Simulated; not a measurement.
# Nb: a trial structure relaxed, part 2 of 2

Where does Nb go from the start given, structure listed in a database for this formula (Im-3m, No. 229)?

DFT PBEsol, scalar-relativistic, plane waves, PAW.

### Step 4. Relaxing cell and atoms

input.yaml

```yaml
crystal:
  lattice:
    - [-1.6378968038, 1.6378968038, 1.6378968038]
    - [1.6378968038, -1.6378968038, 1.6378968038]
    - [1.6378968038, 1.6378968038, -1.6378968038]
  atoms:
    - { symbol: Nb, position: [0.0, 0.0, 0.0] }
basis:
  ecutwfc: 420
kpoints:
  mp_grid: { grid: [24, 24, 24] }
hamiltonian:
  xc: pbesol
scf:
  occupations: { method: gaussian, width: 0.1 }
output:
  forces: true
  stress: true
  eigenvalues: true
relax:
  adjacent_minimum: "off"
  f_tol: 0.01
  max_steps: 80
  cell: { stress_tol: 0.05 }
```

Output:

```text
Warning: RAYON_NUM_THREADS=1 ignored (pool sized by the plan → 1); use --threads N
Engine: dft, aarch64-unknown-linux-gnu
Pseudopotentials: kind: paw
Pseudopotential: Nb, paw, valence charge 13, recommended cutoff 420 eV (normal), Nb.paw
Functional definition: PBEsol
  exchange = pbesol_x
  correlation = pbesol_c
Crystal: 1 atoms, lattice volume = 17.576 Å³
Basis set: ecut = 420 eV, 321 PW (Γ), exchange–correlation on 40×40×40 points (8 copies of the dense FFT grid, shifted against one another)
Bands: 11, of which v1, the nominal top of the filled ones, is band 7 counted from 1 (6 counted from 0)
Symmetry: 48 space group operations
Space group: Im-3m (ITA 229), of the structure as read, at distance tolerance 2.6e-5 Å
k-points: 413 of 13824
Non-local potential: Nb, projectors of the file, l = 0: 3, l = 1: 2, l = 2: 2, l = 3: 1
PAW form: soft (Blöchl's): semilocal exchange-correlation on the pseudo side does not see the compensation charge
PAW frozen core: Nb, regenerated for the run's functional, and the local potential with it (the file was generated under x = pbe(κ = 0.804, μ = 0.2195149727645171), c = pbe(β = 0.06672455060314922))
PAW one-centre angular grid: Nb, 590 points (default); XC on 64 Gauss nodes
Initial density: superposition of atomic densities (neutral atoms: chi_scale 0, normalization atom), corrected by the library's trained network
Initial wavefunctions: pseudopotential atomic-orbital guess
Functional: x = pbesol(κ = 0.804, μ = 0.12345679012345678), c = pbesol(β = 0.046)
SCF iter   1: F=—  HF=-4495.458941 eV  |F-HF|=—  |Δ(HF+E_count)|=         —  Δρ=6.09e-3  dr2=5.39e-3  ethr=1.77e-3  ⟨swp⟩=5.0  Hψ=26363  notcnv=0
preconditioner: auto → none  [metal: Δε(μ)=0.004 eV  Ē_g=7.816 eV  σ=0.100 eV  W_gap=0.02  n_scr=0 (ndim 8)  ℏωp=19.8 eV  f_vac=0.000  D(μ)=1.41/eV (n_scr^D=12)]
SCF iter   2: F=—  HF=-4495.457066 eV  |F-HF|=—  |Δ(HF+E_count)|=   1.88e-3  Δρ=2.02e-3  dr2=2.57e-4  ethr=4.14e-5  ⟨swp⟩=2.2  Hψ=9634  notcnv=0
SCF iter   3: F=—  HF=-4495.457024 eV  |F-HF|=—  |Δ(HF+E_count)|=   4.25e-5  Δρ=7.18e-4  dr2=3.08e-5  ethr=1.98e-6  ⟨swp⟩=1.0  Hψ=4426  notcnv=0
SCF iter   4: F=—  HF=-4495.457021 eV  |F-HF|=—  |Δ(HF+E_count)|=   2.86e-6  Δρ=3.32e-5  dr2=7.64e-8  ethr=2.37e-7  ⟨swp⟩=1.0  Hψ=4444  notcnv=0
iter 5 did not close the SCF: its close was put off for the readings that it lacked (scf_convergence_deferred on its scf_iter line)
SCF iter   5: F=-4495.457021 eV  HF=-4495.457021 eV  |F-HF|=7.89e-10  |Δ(HF+E_count)|=   8.28e-8  Δρ=4.71e-6  dr2=1.36e-9  ethr=5.88e-10  ⟨swp⟩=2.0  Hψ=7092  notcnv=0
SCF iter   6: F=-4495.457021 eV  HF=-4495.457021 eV  |F-HF|=0.00e0  |Δ(HF+E_count)|=  4.65e-10  Δρ=1.80e-7  dr2=2.01e-12  ethr=1.05e-11  ⟨swp⟩=2.0  Hψ=14920  notcnv=0
SCF 1 converged in 6 iterations: F = -4495.457021 eV  dr2 = 2.01e-12
relax step   1: F+E_penalty+E_count = -4495.45702083 eV  Δ(F+E_penalty+E_count) = +0.000e0 eV  max|allowed force component| = 0.000e0 eV/Å  Δτ_max = 0.0000 Å  P = -0.751 GPa  Ω = 17.576 Å³  (6 SCF iters, dr2 threshold 1.00e-7 eV, accepted)
Crystal: 1 atoms, lattice volume = 17.340 Å³
Initial density: handed on by an earlier stage of this run
Initial wavefunctions: those handed on with the density
iter 1 solved again at ethr=1.01e-7 eV; its pass at ethr=3.10e-3 eV (dr2=1.31e-5 eV) is discarded
SCF iter   1: F=—  HF=-4495.456339 eV  |F-HF|=—  |Δ(HF+E_count)|=         —  Δρ=4.96e-4  dr2=1.67e-5  ethr=1.01e-7  ⟨swp⟩=2.9  Hψ=34510  notcnv=0
preconditioner: auto → none  [metal: Δε(μ)=0.005 eV  Ē_g=7.902 eV  σ=0.100 eV  W_gap=0.03  n_scr=0 (ndim 8)  ℏωp=19.9 eV  f_vac=0.000  D(μ)=1.37/eV (n_scr^D=12)]
SCF iter   2: F=—  HF=-4495.456346 eV  |F-HF|=—  |Δ(HF+E_count)|=   7.16e-6  Δρ=2.23e-4  dr2=2.98e-6  ethr=1.01e-7  ⟨swp⟩=2.0  Hψ=6521  notcnv=0
SCF iter   3: F=—  HF=-4495.456349 eV  |F-HF|=—  |Δ(HF+E_count)|=   2.86e-6  Δρ=3.73e-5  dr2=1.25e-7  ethr=2.30e-8  ⟨swp⟩=1.0  Hψ=4543  notcnv=0
SCF iter   4: F=-4495.456349 eV  HF=-4495.456349 eV  |F-HF|=2.46e-11  |Δ(HF+E_count)|=   2.09e-8  Δρ=5.16e-6  dr2=1.06e-9  ethr=7.69e-10  ⟨swp⟩=4.0  Hψ=12915  notcnv=0
SCF 2 converged in 4 iterations: F = -4495.456349 eV  dr2 = 1.06e-9
relax step   2: F+E_penalty+E_count = -4495.45634894 eV  Δ(F+E_penalty+E_count) = +6.719e-4 eV  max|allowed force component| = 0.000e0 eV/Å  Δτ_max = 0.0000 Å  P = +1.733 GPa  Ω = 17.340 Å³  energy of the carried Pulay correction = +3.225e-5 eV  (4 SCF iters, dr2 threshold 1.00e-7 eV, rejected (line search))
Crystal: 1 atoms, lattice volume = 17.504 Å³
iter 1 solved again at ethr=5.18e-8 eV; its pass at ethr=3.10e-3 eV (dr2=6.74e-6 eV) is discarded
SCF iter   1: F=—  HF=-4495.457198 eV  |F-HF|=—  |Δ(HF+E_count)|=         —  Δρ=3.44e-4  dr2=8.28e-6  ethr=5.18e-8  ⟨swp⟩=2.7  Hψ=33322  notcnv=0
preconditioner: auto → none  [metal: Δε(μ)=0.008 eV  Ē_g=7.831 eV  σ=0.100 eV  W_gap=0.05  n_scr=0 (ndim 8)  ℏωp=19.8 eV  f_vac=0.000  D(μ)=1.39/eV (n_scr^D=12)]
SCF iter   2: F=—  HF=-4495.457201 eV  |F-HF|=—  |Δ(HF+E_count)|=   3.16e-6  Δρ=1.54e-4  dr2=1.45e-6  ethr=5.18e-8  ⟨swp⟩=2.0  Hψ=6531  notcnv=0
SCF iter   3: F=—  HF=-4495.457203 eV  |F-HF|=—  |Δ(HF+E_count)|=   1.78e-6  Δρ=2.67e-5  dr2=6.38e-8  ethr=1.12e-8  ⟨swp⟩=1.0  Hψ=4543  notcnv=0
SCF iter   4: F=—  HF=-4495.457203 eV  |F-HF|=—  |Δ(HF+E_count)|=   1.19e-8  Δρ=3.57e-6  dr2=5.20e-10  ethr=4.91e-10  ⟨swp⟩=2.2  Hψ=6808  notcnv=0
SCF iter   5: F=-4495.457203 eV  HF=-4495.457203 eV  |F-HF|=1.82e-12  |Δ(HF+E_count)|=  1.18e-10  Δρ=3.38e-7  dr2=6.20e-12  ethr=1.00e-12  ⟨swp⟩=3.8  Hψ=19153  notcnv=0
SCF 3 converged in 5 iterations: F = -4495.457203 eV  dr2 = 6.20e-12
relax step   3: F+E_penalty+E_count = -4495.45720252 eV  Δ(F+E_penalty+E_count) = -1.817e-4 eV  max|allowed force component| = 0.000e0 eV/Å  Δτ_max = 0.0000 Å  P = -0.010 GPa  Ω = 17.504 Å³  energy of the carried Pulay correction = +9.797e-6 eV  (5 SCF iters, accepted)
Initial wavefunctions: pseudopotential atomic-orbital guess (no wavefunctions were taken with the density)
iter 1 solved again at ethr=2.28e-8 eV; its pass at ethr=3.10e-3 eV (dr2=2.97e-6 eV) is discarded
SCF iter   1: F=—  HF=-4495.457192 eV  |F-HF|=—  |Δ(HF+E_count)|=         —  Δρ=4.90e-6  dr2=4.69e-10  ethr=2.28e-8  ⟨swp⟩=3.1  Hψ=39767  notcnv=0
preconditioner: auto → none  [metal: Δε(μ)=0.008 eV  Ē_g=7.831 eV  σ=0.100 eV  W_gap=0.04  n_scr=0 (ndim 8)  ℏωp=19.8 eV  f_vac=0.000  D(μ)=1.39/eV (n_scr^D=12)]
SCF iter   2: F=—  HF=-4495.457192 eV  |F-HF|=—  |Δ(HF+E_count)|=   4.15e-7  Δρ=2.29e-6  dr2=9.11e-11  ethr=3.61e-12  ⟨swp⟩=2.3  Hψ=7365  notcnv=0
SCF iter   3: F=-4495.457192 eV  HF=-4495.457192 eV  |F-HF|=9.09e-13  |Δ(HF+E_count)|=  1.23e-10  Δρ=2.61e-7  dr2=1.86e-12  ethr=1.00e-12  ⟨swp⟩=3.5  Hψ=19179  notcnv=0
SCF 4 converged in 3 iterations: F = -4495.457192 eV  dr2 = 1.86e-12
relax step   4: F+E_penalty+E_count = -4495.45719238 eV  Δ(F+E_penalty+E_count) = +1.014e-5 eV  max|allowed force component| = 0.000e0 eV/Å  Δτ_max = 0.0000 Å  P = -0.010 GPa  Ω = 17.504 Å³  stress off target by 1.01e-2 GPa  SCF on the basis re-selected at this cell (its energy is not comparable with the rows above)  (3 SCF iters)
basis re-selected at this cell: Δ(F+E_penalty+E_count) = +1.014e-5 eV, ΔP = -0.000 GPa vs the last step (what re-selecting the basis moved, of the pressure what is left beyond the Pulay correction that the steps carried, after the strain that the cell walked since its last selection, with what the two solves' SCF thresholds leave and, on support functions, any second-order correction that the steps lacked; it is no measure of the basis error at this ecutwfc). This SCF's stress stands 1.01e-2 GPa from its target on what of the cell is left free (relax.cell.stress_tol is 5.00e-2 GPa) and its largest allowed force component is 0.00e0 eV/Å (relax.f_tol is 1.00e-2 eV/Å): within both
SCF converged after 3 iterations
Free energy (F): -4495.457192 eV
Harris-Foulkes:  -4495.457192 eV  (|F-HF|=9.09e-13)
Internal energy: -4495.450221 eV  (E = F + TS)
E sigma→0 (E₀):  -4495.453707 eV
Entropy (-TS):   -0.006972 eV (-6.972 meV/atom)
Fermi energy:    18.239414 eV
--- Per-component energies (eV) ---
  E_band       = -60.667598
  E_kinetic    = 396.137890
  E_local      = -677.925750  (includes V_loc(G=0)·N_el)
  E_nonlocal   = 121.839878
  E_hartree    = 210.701349
  E_xc         = -174.874043
  E_vxc        = -213.029410  (∫ρ·V_xc dr)
  E_paw        = -3017.896418  (= ΣΔE_a)
  E_vpaw       = -109.092885  (= ΣTr[D̂ρ^β])
  E_aug_tail   = 0.000006  (compensation charges beyond the density's cutoff)
  E_ewald      = -1353.621842
  E_core_change = 0.188709  (= ΣΔE_core)
  E_smearing   = -0.006972  (= −TS)
  E_closure    = -0.000000  (closes the sum)
  Σ components = -4495.457192   (vs F -4495.457192, Δ=0.00e0)
--- Forces (eV/Å), atoms counted from 1 ---
  atom   1  Nb     0.00000000     0.00000000     0.00000000
  max |Σ_I F_I| component: 2.88e-32 eV/Å
--- Stress (GPa, compression-positive) ---
       -0.010099      -0.000000       0.000000
        0.000000      -0.010099      -0.000000
       -0.000000       0.000000      -0.010099
  P = ⅓ Tr σ = -0.0101 GPa (-0.101 kbar)
--- Band table (eV; the first three rows and the last of 413) ---
  k-point 0: bands = ["-35.9710", "-11.2374", "-11.2374", "-11.2374", "12.2490", "18.5899", "18.5899", "18.5899", "21.5952", "21.5952", "32.4309"]
  k-point 1: bands = ["-35.9664", "-11.2652", "-11.2458", "-11.2377", "12.3240", "18.5426", "18.5797", "18.6616", "21.5182", "21.5948", "32.4947"]
  k-point 2: bands = ["-35.9527", "-11.3461", "-11.2702", "-11.2384", "12.5431", "18.4076", "18.5412", "18.8753", "21.3271", "21.5961", "32.6697"]
  k-point 412: bands = ["-35.4976", "-12.2572", "-12.2572", "-12.2572", "14.3277", "14.3277", "24.0733", "24.0733", "24.0733", "27.5219", "27.5219"]
--- Relaxed structure (3 steps of the walk, 2 accepted, 1 SCFs on fresh bases) ---
  F+E_penalty+E_count = -4495.45719238 eV   max|allowed force component| = 0.000e0 eV/Å   (the final SCF, on the basis selected at the relaxed cell)
  cell:  # Å, volume = 17.5038 Å³
    - [-1.6356526255151063, 1.6356526255151063, 1.6356526255151063]
    - [1.6356526255151063, -1.6356526255151063, 1.6356526255151063]
    - [1.6356526255151063, 1.6356526255151063, -1.6356526255151063]
  atoms:
    - { symbol: Nb, position: [0.0, 0.0, 0.0] }
```

It took 20 s on 1 thread of an Arm CPU, shared host; peak memory 0.37 GiB.

The steps of the relaxation:

| step | energy from step 1 (eV/cell) | largest force component (eV/Å) | pressure (GPa) | volume (Å³) |
| --- | --- | --- | --- | --- |
| 1 | 0.0000 | 0.0000 | -0.75 | 17.58 |
| 2 | 0.0007 | 0.0000 | 1.73 | 17.34 |
| 3 | -0.0002 | 0.0000 | -0.01 | 17.50 |
| 4 | -0.0002 | 0.0000 | -0.01 | 17.50 |

Step 1 is the start. Step 4 repeats the geometry before it on a plane-wave basis chosen anew for that cell, so its energy need not be comparable with the rows above. The walk judges its steps with a correction for the finite basis (Pulay term) that this column leaves out, so accepted steps can climb here and lower ones be refused.

Lengths and angles in the start's conventional setting:

|  | before | after | change |
| --- | --- | --- | --- |
| a (Å) | 3.276 | 3.271 | -0.1 % |
| b (Å) | 3.276 | 3.271 | -0.1 % |
| c (Å) | 3.276 | 3.271 | -0.1 % |
| volume (Å³/atom) | 17.58 | 17.50 | -0.4 % |
| shortest distance (Å) | 2.837 | 2.833 | -0.1 % |
| space group (0.01 Å) | Im-3m | Im-3m | same |

Forces and stress were held to the start's 48 operations: a distortion of lower symmetry was not tested.

### Step 5. Results

The summary covers parts 1 to 2. Changes of volume or cell count from the first structure of part 1.

| quantity | value |
| --- | --- |
| cell (conventional) | a = 3.271 Å, b = 3.271 Å, c = 3.271 Å, α = 90.00°, β = 90.00°, γ = 90.00° |
| space group | Im-3m (No. 229) |
| volume | 17.50 Å³/atom |
| gap on the mesh | none (metal) |

The space group stayed Im-3m, and from the first guess the volume went from 18.26 to 17.50 Å³/atom.
